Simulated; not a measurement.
# Br: energies, forces and stress near the listed structure

How do energy, forces, pressure and gap of Br change under further strains and shifts, swapped elements, distortions that keep the symmetry? Each case is one self-consistent run.

Program: an electronic-structure code. Level of theory: DFT PBE, scalar-relativistic, plane waves, PAW. These are calculated values, not measurements.

1 further run of the same task is left out (it didn't finish).

**1. The system as given**

It takes space group Pm-3m (No. 221, cubic). The conventional cell has a = 4.598 Å, b = 4.598 Å, c = 4.598 Å, α = 90.00°, β = 90.00°, γ = 90.00°. Br (site symmetry 4/mmm) is surrounded by 8 Br at 3.25 Å.

Structure file:

```
CELL_PARAMETERS angstrom
4.59764 0.00000 0.00000
0.00000 4.59764 0.00000
0.00000 0.00000 4.59764
ATOMIC_POSITIONS crystal
Br 0.50000 0.00000 0.00000
Br 0.00000 0.50000 0.00000
Br 0.00000 0.00000 0.50000
```

The structure comes from the Materials Project (structure only).

**2. A change within a subgroup**

The change: strain xx, yy, zz, yz, xz, xy = -1.5, +7.5, +7.5, +0.0, +0.0, +0.0 %; atoms moved by 0.15 Å root mean square, at most 0.21 Å.

input.yaml

```yaml
crystal:
  lattice:
    - [4.5263769574, 0.0, 0.0]
    - [0.0, 4.9401645919, 0.0]
    - [0.0, 0.0, 4.9401645919]
  atoms:
    - { symbol: Br, position: [0.5461393273, 0.0, 0.0], spin: 1.0 }
    - { symbol: Br, position: [-0.0230696636, 0.5, 0.0], spin: 1.0 }
    - { symbol: Br, position: [-0.0230696636, 0.0, 0.5], spin: 1.0 }
basis:
  ecutwfc: 420
kpoints:
  mp_grid: { grid: [8, 8, 8] }
hamiltonian:
  xc: pbe
scf:
  occupations: { method: gaussian, width: 0.1 }
output:
  forces: true
  stress: true
  eigenvalues: true
  populations: true
magnetization:
  spin_polarized: true
```

Command:

```bash
$ dft run input.yaml --threads 1 --pin off --max-ram 2560MiB --backend cpu --events-out ev --progress --plain --runs-dir out
```

Log, cut to the lines that bear on the results:

```text
Warning: RAYON_NUM_THREADS=1 ignored (pool sized by the plan → 1); use --threads N
[...]
Pseudopotentials: kind: paw
Pseudopotential: Br, paw, valence charge 7, recommended cutoff 420 eV (normal), Br.paw
Functional definition: PBE
[...]
Crystal: 3 atoms, lattice volume = 110.467 Å³
Basis set: ecut = 420 eV, 2147 PW (Γ), exchange–correlation on 64×72×72 points (8 copies of the dense FFT grid, shifted against one another)
Bands: 16, of which v1, the nominal top of the filled ones, is band 11 counted from 1 (10 counted from 0)
Symmetry: 8 space group operations
Space group: P4mm (ITA 99), of the structure as read, at distance tolerance 4.8e-5 Å
Magnetic group: BNS 99.163 (UNI 823), of the structure as read, at distance tolerance 4.8e-5 Å
k-points: 75 of 512 (time reversal used)
[...]
Starting moments: Σ|m| = 3 μB on 3 of 3 sites
[...]
SCF iter   1: F=—  HF=-8347.627501 eV  |F-HF|=—  |Δ(HF+E_count)|=         —  Δρ=9.21e-3 (↑5.06e-3 ↓9.21e-3)  dr2=2.19e-1  dr2_m=2.78e-2  M=2.388 μB ∫|m|=2.400 μB  β_m=0.30  ethr=1.05e-3  ⟨swp⟩=1.0  Hψ=17984  notcnv=0
[...]
spin=Collinear: Kerker preconditioning applied to the charge; magnetization (m = ρ↑ − ρ↓) channel mixes plain (no charge-response kernel on spin).
[...]
spin-set hold released at iteration 2 (site moments show no strong build): the magnetisation degrees of freedom join the quasi-Newton model from the next iteration; the mixer history was kept
[...]
SCF iter  12: F=-8347.637904 eV  HF=-8347.637904 eV  |F-HF|=2.26e-10  |Δ(HF+E_count)|=   6.14e-9  Δρ=6.04e-7 (↑4.49e-7 ↓6.04e-7)  dr2=1.70e-9  dr2_m=1.47e-10  M=2.229 μB ∫|m|=2.241 μB  ethr=6.78e-11  ⟨swp⟩=4.0  Hψ=8487  notcnv=0
[...]
SCF converged after 12 iterations
Magnetization: 2.2285 μB (11.6143 up, 9.3857 down)
Absolute magnetization: 2.2317 μB (∫|ρ↑−ρ↓|, with the PAW one-centre terms)
Spin contamination: 0.0030 ħ² per cell (⟨S²⟩ above its minimum at these occupations)
Per-site moments (μB) at R_I (Å): [(0.6371767916576111, 1.298130637647141), (0.6960230006209246, 1.298130637647141), (0.6960230006209249, 1.298130637647141)]
Free energy (F): -8347.637904 eV
[...]
E sigma→0 (E₀):  -8347.624707 eV
Entropy (-TS):   -0.026394 eV (-8.798 meV/atom)
Fermi energy:    0.827652 eV
[...]
--- Forces (eV/Å), atoms counted from 1 ---
  atom   1  Br    -0.18975588     0.00000000     0.00000000
  atom   2  Br     0.09487753     0.00000000     0.00000000
  atom   3  Br     0.09487753    -0.00000000     0.00000000
[...]
--- Stress (GPa, compression-positive) ---
       -1.294418      -0.000000       0.000000
       -0.000000      -0.981461       0.000000
        0.000000       0.000000      -0.981461
  P = ⅓ Tr σ = -1.0858 GPa (-10.858 kbar)
--- Band table (eV; the first three rows and the last of 150) ---
  k-point 0 ↑: bands = ["-14.0986", "-12.7587", "-12.6682", "-2.6595", "-2.6595", "-2.1572", "-0.1966", "-0.1966", "-0.1598", "0.6185", "0.8364", "0.8364", "6.4488", "7.8859", "9.2547", "9.3624"]
[...]
--- Löwdin populations: 3 sites ---
  site symbol       q [e]    m [muB]
     0     Br      6.9376     0.6919
     1     Br      7.0111     0.7673
     2     Br      7.0111     0.7673
  spilling = 0.001917 (of n_electrons = 21.000000)
```

Wall time 74 s (1 thread of an x86-64 CPU, shared host); peak memory 0.54 GiB.

By site:

```tsv
atom	moment in the atom's sphere (μB)	Löwdin electrons
Br1	0.64	6.94
Br2	0.70	7.01
Br3	0.70	7.01
```

Sizes of the forces (eV/Å): Br1 0.19, Br2 0.09, Br3 0.09.

**3. One element swapped, cell strained: Br → I, first probe**

Against the listed cell: I takes all sites of Br, and lengths are scaled by 1.095 as a first guess of the size; strain xx, yy, zz, yz, xz, xy = +1.9, +1.9, +1.9, +0.0, +0.0, +0.0 %.

input.yaml

```yaml
crystal:
  lattice:
    - [5.1285094589, 0.0, 0.0]
    - [0.0, 5.1285094589, 0.0]
    - [0.0, 0.0, 5.1285094589]
  atoms:
    - { symbol: I, position: [0.5, 0.0, 0.0] }
    - { symbol: I, position: [0.0, 0.5, 0.0] }
    - { symbol: I, position: [0.0, 0.0, 0.5] }
basis:
  ecutwfc: 420
kpoints:
  mp_grid: { grid: [4, 4, 4] }
hamiltonian:
  xc: pbe
scf:
  occupations: { method: gaussian, width: 0.1 }
output:
  forces: true
  stress: true
  eigenvalues: true
```

Command:

```bash
$ dft run input.yaml --threads 1 --pin off --max-ram 2560MiB --backend cpu --events-out ev --progress --plain --runs-dir out
```

Log, cut to the lines that bear on the results:

```text
[...]
SCF converged after 6 iterations
Free energy (F): -22537.336749 eV
[...]
E sigma→0 (E₀):  -22537.319681 eV
Entropy (-TS):   -0.034136 eV (-11.379 meV/atom)
Fermi energy:    4.427051 eV
[...]
--- Forces (eV/Å), atoms counted from 1 ---
  atom   1  I      0.00000000    -0.00000000    -0.00000000
  atom   2  I      0.00000000    -0.00000000    -0.00000000
  atom   3  I      0.00000000     0.00000000    -0.00000000
[...]
--- Stress (GPa, compression-positive) ---
       -0.673700       0.000000       0.000000
        0.000000      -0.673700       0.000000
        0.000000       0.000000      -0.673700
  P = ⅓ Tr σ = -0.6737 GPa (-6.737 kbar)
--- Band table (eV; the first three rows and the last of 10) ---
[...]
```

Run time: 4.4 s. Hardware: 1 thread of an x86-64 CPU, shared host; peak memory 0.37 GiB.

**4. One element swapped, cell strained: Br → I**

Edit input.yaml of step 3 so:

```diff
@@ -12,3 +12,3 @@
 kpoints:
-  mp_grid: { grid: [4, 4, 4] }
+  mp_grid: { grid: [8, 8, 8] }
 hamiltonian:
```

Command:

```bash
$ dft run input.yaml --threads 1 --pin off --max-ram 2560MiB --backend cpu --events-out ev --progress --plain --runs-dir out
```

Log, cut to the lines that bear on the results:

```text
Warning: RAYON_NUM_THREADS=1 ignored (pool sized by the plan → 1); use --threads N
[...]
Pseudopotentials: kind: paw
Pseudopotential: I, paw, valence charge 17, recommended cutoff 420 eV (normal), I.paw
Functional definition: PBE
[...]
Crystal: 3 atoms, lattice volume = 134.888 Å³
Basis set: ecut = 420 eV, 2601 PW (Γ), exchange–correlation on 72×72×72 points (8 copies of the dense FFT grid, shifted against one another)
Bands: 31, of which v1, the nominal top of the filled ones, is band 26 counted from 1 (25 counted from 0)
Symmetry: 48 space group operations
Space group: Pm-3m (ITA 221), of the structure as read, at distance tolerance 5.1e-5 Å
k-points: 35 of 512
[...]
SCF iter   1: F=—  HF=-22537.364434 eV  |F-HF|=—  |Δ(HF+E_count)|=         —  Δρ=8.94e-4  dr2=1.65e-3  ethr=1.77e-3  ⟨swp⟩=9.6  Hψ=5373  notcnv=0
[...]
SCF iter   6: F=-22537.363418 eV  HF=-22537.363418 eV  |F-HF|=1.21e-9  |Δ(HF+E_count)|=   4.83e-9  Δρ=1.53e-6  dr2=3.34e-9  ethr=1.05e-10  ⟨swp⟩=5.9  Hψ=5112  notcnv=0
[...]
SCF converged after 6 iterations
Free energy (F): -22537.363418 eV
[...]
E sigma→0 (E₀):  -22537.349919 eV
Entropy (-TS):   -0.026998 eV (-8.999 meV/atom)
Fermi energy:    4.492822 eV
[...]
--- Forces (eV/Å), atoms counted from 1 ---
  atom   1  I      0.00000000    -0.00000000     0.00000000
  atom   2  I      0.00000000     0.00000000     0.00000000
  atom   3  I      0.00000000    -0.00000000     0.00000000
[...]
--- Stress (GPa, compression-positive) ---
       -0.766430       0.000000       0.000000
        0.000000      -0.766430       0.000000
        0.000000       0.000000      -0.766430
  P = ⅓ Tr σ = -0.7664 GPa (-7.664 kbar)
--- Band table (eV; the first three rows and the last of 35) ---
[...]
```

It took 13 s on 1 thread of an x86-64 CPU, shared host; peak memory 0.43 GiB.

**5. A distortion that keeps the symmetry**

What differs from the listed cell: strain xx, yy, zz, yz, xz, xy = +0.2, +0.2, +0.2, +0.0, +0.0, +0.0 %.

input.yaml

```yaml
crystal:
  lattice:
    - [4.6076632393, 0.0, 0.0]
    - [0.0, 4.6076632393, 0.0]
    - [0.0, 0.0, 4.6076632393]
  atoms:
    - { symbol: Br, position: [0.5, 0.0, 0.0], spin: 1.0 }
    - { symbol: Br, position: [0.0, 0.5, 0.0], spin: 1.0 }
    - { symbol: Br, position: [0.0, 0.0, 0.5], spin: 1.0 }
basis:
  ecutwfc: 420
kpoints:
  mp_grid: { grid: [10, 10, 10] }
hamiltonian:
  xc: pbe
scf:
  occupations: { method: gaussian, width: 0.1 }
output:
  forces: true
  stress: true
  eigenvalues: true
  populations: true
magnetization:
  spin_polarized: true
```

Command:

```bash
$ dft run input.yaml --threads 1 --pin off --max-ram 2560MiB --backend cpu --events-out ev --progress --plain --runs-dir out
```

Log, cut to the lines that bear on the results:

```text
Warning: RAYON_NUM_THREADS=1 ignored (pool sized by the plan → 1); use --threads N
[...]
Pseudopotentials: kind: paw
Pseudopotential: Br, paw, valence charge 7, recommended cutoff 420 eV (normal), Br.paw
Functional definition: PBE
[...]
Crystal: 3 atoms, lattice volume = 97.823 Å³
Basis set: ecut = 420 eV, 1935 PW (Γ), exchange–correlation on 64×64×64 points (8 copies of the dense FFT grid, shifted against one another)
Bands: 16, of which v1, the nominal top of the filled ones, is band 11 counted from 1 (10 counted from 0)
Symmetry: 48 space group operations
Space group: Pm-3m (ITA 221), of the structure as read, at distance tolerance 4.6e-5 Å
Magnetic group: BNS 221.92 (UNI 1594), of the structure as read, at distance tolerance 4.6e-5 Å
k-points: 56 of 1000
[...]
Starting moments: Σ|m| = 3 μB on 3 of 3 sites
[...]
Free energy (F): -8347.763054 eV
[...]
E sigma→0 (E₀):  -8347.748002 eV
Entropy (-TS):   -0.030104 eV (-10.035 meV/atom)
Fermi energy:    2.084109 eV
[...]
--- Forces (eV/Å), atoms counted from 1 ---
  atom   1  Br    -0.00000000    -0.00000000     0.00000000
  atom   2  Br     0.00000000    -0.00000000    -0.00000000
  atom   3  Br     0.00000000     0.00000000    -0.00000000
[...]
--- Stress (GPa, compression-positive) ---
       -0.613511      -0.000000       0.000000
        0.000000      -0.613511      -0.000000
        0.000000      -0.000000      -0.613511
  P = ⅓ Tr σ = -0.6135 GPa (-6.135 kbar)
--- Band table (eV; the first three rows and the last of 112) ---
  k-point 0 ↑: bands = ["-13.1787", "-11.4792", "-11.4792", "-1.6361", "-1.6361", "-1.6361", "1.0449", "1.0449", "1.0449", "2.2550", "2.2550", "2.2550", "7.2080", "9.2857", "10.3671", "10.3671"]
[...]
--- Löwdin populations: 3 sites ---
  site symbol       q [e]    m [muB]
     0     Br      6.9825     0.3245
     1     Br      6.9825     0.3245
     2     Br      6.9825     0.3245
  spilling = 0.002497 (of n_electrons = 21.000000)
```

Wall time 28 s (1 thread of an x86-64 CPU, shared host); peak memory 0.43 GiB.

Site by site:

```tsv
atom	moment in the atom's sphere (μB)	Löwdin electrons
Br1	0.31	6.98
Br2	0.31	6.98
Br3	0.31	6.98
```

**6. Changing settings: ecutrho_ratio 4, mp_grid.grid [12, 12, 12]**

Edit input.yaml of step 5 so:

```diff
@@ -11,4 +11,5 @@
   ecutwfc: 420
+  ecutrho_ratio: 4
 kpoints:
-  mp_grid: { grid: [10, 10, 10] }
+  mp_grid: { grid: [12, 12, 12] }
 hamiltonian:
@@ -19,5 +20,4 @@
   forces: true
+  eigenvalues: true
   stress: true
-  eigenvalues: true
-  populations: true
 magnetization:
```

Command:

```bash
$ dft run input.yaml --threads 1 --pin off --max-ram 2560MiB --backend cpu --events-out ev --progress --plain --runs-dir out
```

Log, cut to the lines that bear on the results:

```text
Warning: RAYON_NUM_THREADS=1 ignored (pool sized by the plan → 1); use --threads N
[...]
Pseudopotentials: kind: paw
Pseudopotential: Br, paw, valence charge 7, recommended cutoff 420 eV (normal), Br.paw
Functional definition: PBE
[...]
Crystal: 3 atoms, lattice volume = 97.823 Å³
Basis set: ecut = 420 eV, 1935 PW (Γ), exchange–correlation on 64×64×64 points (8 copies of the dense FFT grid, shifted against one another)
Bands: 16, of which v1, the nominal top of the filled ones, is band 11 counted from 1 (10 counted from 0)
Symmetry: 48 space group operations
Space group: Pm-3m (ITA 221), of the structure as read, at distance tolerance 4.6e-5 Å
Magnetic group: BNS 221.92 (UNI 1594), of the structure as read, at distance tolerance 4.6e-5 Å
k-points: 84 of 1728
[...]
Starting moments: Σ|m| = 3 μB on 3 of 3 sites
[...]
Spin contamination: 0.0029 ħ² per cell (⟨S²⟩ above its minimum at these occupations)
Per-site moments (μB) at R_I (Å): [(0.22822377018890727, 1.3439703427973642), (0.22822377018890733, 1.3439703427973642), (0.22822377018890738, 1.3439703427973642)]
Free energy (F): -8347.763075 eV
[...]
E sigma→0 (E₀):  -8347.747845 eV
Entropy (-TS):   -0.030461 eV (-10.154 meV/atom)
Fermi energy:    2.089305 eV
[...]
--- Forces (eV/Å), atoms counted from 1 ---
  atom   1  Br    -0.00000000    -0.00000000    -0.00000000
  atom   2  Br    -0.00000000     0.00000000    -0.00000000
  atom   3  Br    -0.00000000     0.00000000    -0.00000000
[...]
--- Stress (GPa, compression-positive) ---
       -0.712195      -0.000000       0.000000
        0.000000      -0.712195       0.000000
        0.000000       0.000000      -0.712195
  P = ⅓ Tr σ = -0.7122 GPa (-7.122 kbar)
--- Band table (eV; the first three rows and the last of 168) ---
  k-point 0 ↑: bands = ["-13.1471", "-11.4449", "-11.4449", "-1.6082", "-1.6082", "-1.6082", "1.0763", "1.0763", "1.0763", "2.2904", "2.2904", "2.2904", "7.2210", "9.2951", "10.3809", "10.3809"]
[...]
```

Run time: 41 s. Hardware: 1 thread of an x86-64 CPU, shared host; peak memory 0.48 GiB.

```tsv
run	ending	energy change	pressure (GPa)	gap (eV)	abs. moment (μB)	force (eV/Å)	cycles	time
step 5	converged	0	-0.6	0.00	0.98	0.00	12	28 s
variant	converged	0.0 meV/atom	-0.7	0.00	0.73	0.00	13	41 s
```

Changing the k-point mesh moves the energy by 0.0 meV/atom, and the absolute moment goes from 0.98 to 0.73 μB. The energy is not variational in the mesh, so the sign tells nothing. Cost: 13 SCF cycles against 12, 41 s against 28 s.

**7. A change within a subgroup**

The change: strain xx, yy, zz, yz, xz, xy = +0.5, +0.5, -1.0, +0.0, +0.0, +0.0 %; atoms moved by 0.06 Å root mean square, at most 0.07 Å.

input.yaml

```yaml
crystal:
  lattice:
    - [4.62095042, 0.0, 0.0]
    - [0.0, 4.62095042, 0.0]
    - [0.0, 0.0, 4.5519858143]
  atoms:
    - { symbol: Br, position: [0.5, 0.0, -0.0159831318], spin: 1.0 }
    - { symbol: Br, position: [0.0, 0.5, 0.0159831318], spin: 1.0 }
    - { symbol: Br, position: [0.0, 0.0, 0.5], spin: 1.0 }
basis:
  ecutwfc: 420
kpoints:
  mp_grid: { grid: [8, 8, 8] }
hamiltonian:
  xc: pbe
scf:
  occupations: { method: gaussian, width: 0.1 }
output:
  forces: true
  stress: true
  eigenvalues: true
  populations: true
magnetization:
  spin_polarized: true
```

Command:

```bash
$ dft run input.yaml --threads 1 --pin off --max-ram 2560MiB --backend cpu --events-out ev --progress --plain --runs-dir out
```

Log, cut to the lines that bear on the results:

```text
Warning: RAYON_NUM_THREADS=1 ignored (pool sized by the plan → 1); use --threads N
[...]
Pseudopotentials: kind: paw
Pseudopotential: Br, paw, valence charge 7, recommended cutoff 420 eV (normal), Br.paw
Functional definition: PBE
[...]
Crystal: 3 atoms, lattice volume = 97.199 Å³
Basis set: ecut = 420 eV, 1903 PW (Γ), exchange–correlation on 64×64×64 points (8 copies of the dense FFT grid, shifted against one another)
Bands: 16, of which v1, the nominal top of the filled ones, is band 11 counted from 1 (10 counted from 0)
Symmetry: 8 space group operations
Space group: P-4m2 (ITA 115), of the structure as read, at distance tolerance 4.6e-5 Å
Magnetic group: BNS 115.283 (UNI 943), of the structure as read, at distance tolerance 4.6e-5 Å
k-points: 75 of 512 (time reversal used)
[...]
Starting moments: Σ|m| = 3 μB on 3 of 3 sites
[...]
WARN: the starting moments were not kept: the SCF closed with an absolute magnetisation of 2.6e-5 μB, where they sum to 3 μB in size (3 sites). That is at most 0.1 of that sum. Measured as dr2_m measures the in/out step, that magnetisation stands 6.7e-11 eV from none, at or under the [...]
Per-site moments (μB) at R_I (Å): [(7.258934872813443e-6, 1.3169383431440134), (7.258934872869789e-6, 1.3169383431440134), (1.0270716011531693e-5, 1.3169383431440134)]
Free energy (F): -8347.765182 eV
[...]
E sigma→0 (E₀):  -8347.750924 eV
Entropy (-TS):   -0.028514 eV (-9.505 meV/atom)
Fermi energy:    2.166004 eV
[...]
--- Forces (eV/Å), atoms counted from 1 ---
  atom   1  Br     0.00000000     0.00000000     0.04674807
  atom   2  Br     0.00000000     0.00000000    -0.04674807
  atom   3  Br    -0.00000000     0.00000000     0.00000000
[...]
--- Stress (GPa, compression-positive) ---
       -0.638851       0.000000      -0.000000
        0.000000      -0.638851       0.000000
       -0.000000       0.000000      -0.785356
  P = ⅓ Tr σ = -0.6877 GPa (-6.877 kbar)
--- Band table (eV; the first three rows and the last of 150) ---
  k-point 0 ↑: bands = ["-13.0180", "-11.2798", "-11.2731", "-1.4999", "-1.4999", "-1.4457", "1.2178", "1.2204", "1.2204", "2.4709", "2.4813", "2.4813", "7.3161", "9.4051", "10.4469", "10.5221"]
[...]
--- Löwdin populations: 3 sites ---
  site symbol       q [e]    m [muB]
     0     Br      6.9886     0.0000
     1     Br      6.9886     0.0000
     2     Br      6.9685     0.0000
  spilling = 0.002586 (of n_electrons = 21.000000)
```

Wall time 89 s (1 thread of an x86-64 CPU, shared host); peak memory 0.51 GiB.

Site by site:

```tsv
atom	Löwdin electrons
Br1	6.99
Br2	6.99
Br3	6.97
```

**8. Results**

| step | case | energy (meV/atom) | pressure (GPa) | largest force (eV/Å) | gap on the mesh (eV) |
| --- | --- | --- | --- | --- | --- |
| 2 | a change within a subgroup | +0.0 | -1.1 | 0.19 | 0.00 |
| 4 | one element swapped, cell strained: Br → I | n/a | -0.8 | 0.00 | 0.00 |
| 5 | a distortion that keeps the symmetry | -41.1* | -0.6 | 0.00 | 0.00 |
| 7 | a change within a subgroup | -42.1 | -0.7 | 0.05 | 0.00 |

Energies are counted from step 2, with the smearing taken to zero; a star marks another k mesh, which can shift energies by itself, so starred rows don't rank against the others. Other atoms or functionals have another zero of energy (n/a). A gap of 0.00 means none on the mesh at this level.

Among the distorted cells of the listed formula and level the largest force, 0.19 eV/Å, acts on Br1 in step 2. The distorted cells of the listed formula and level show no gap on the mesh. Spin-orbit coupling is left out for I. 
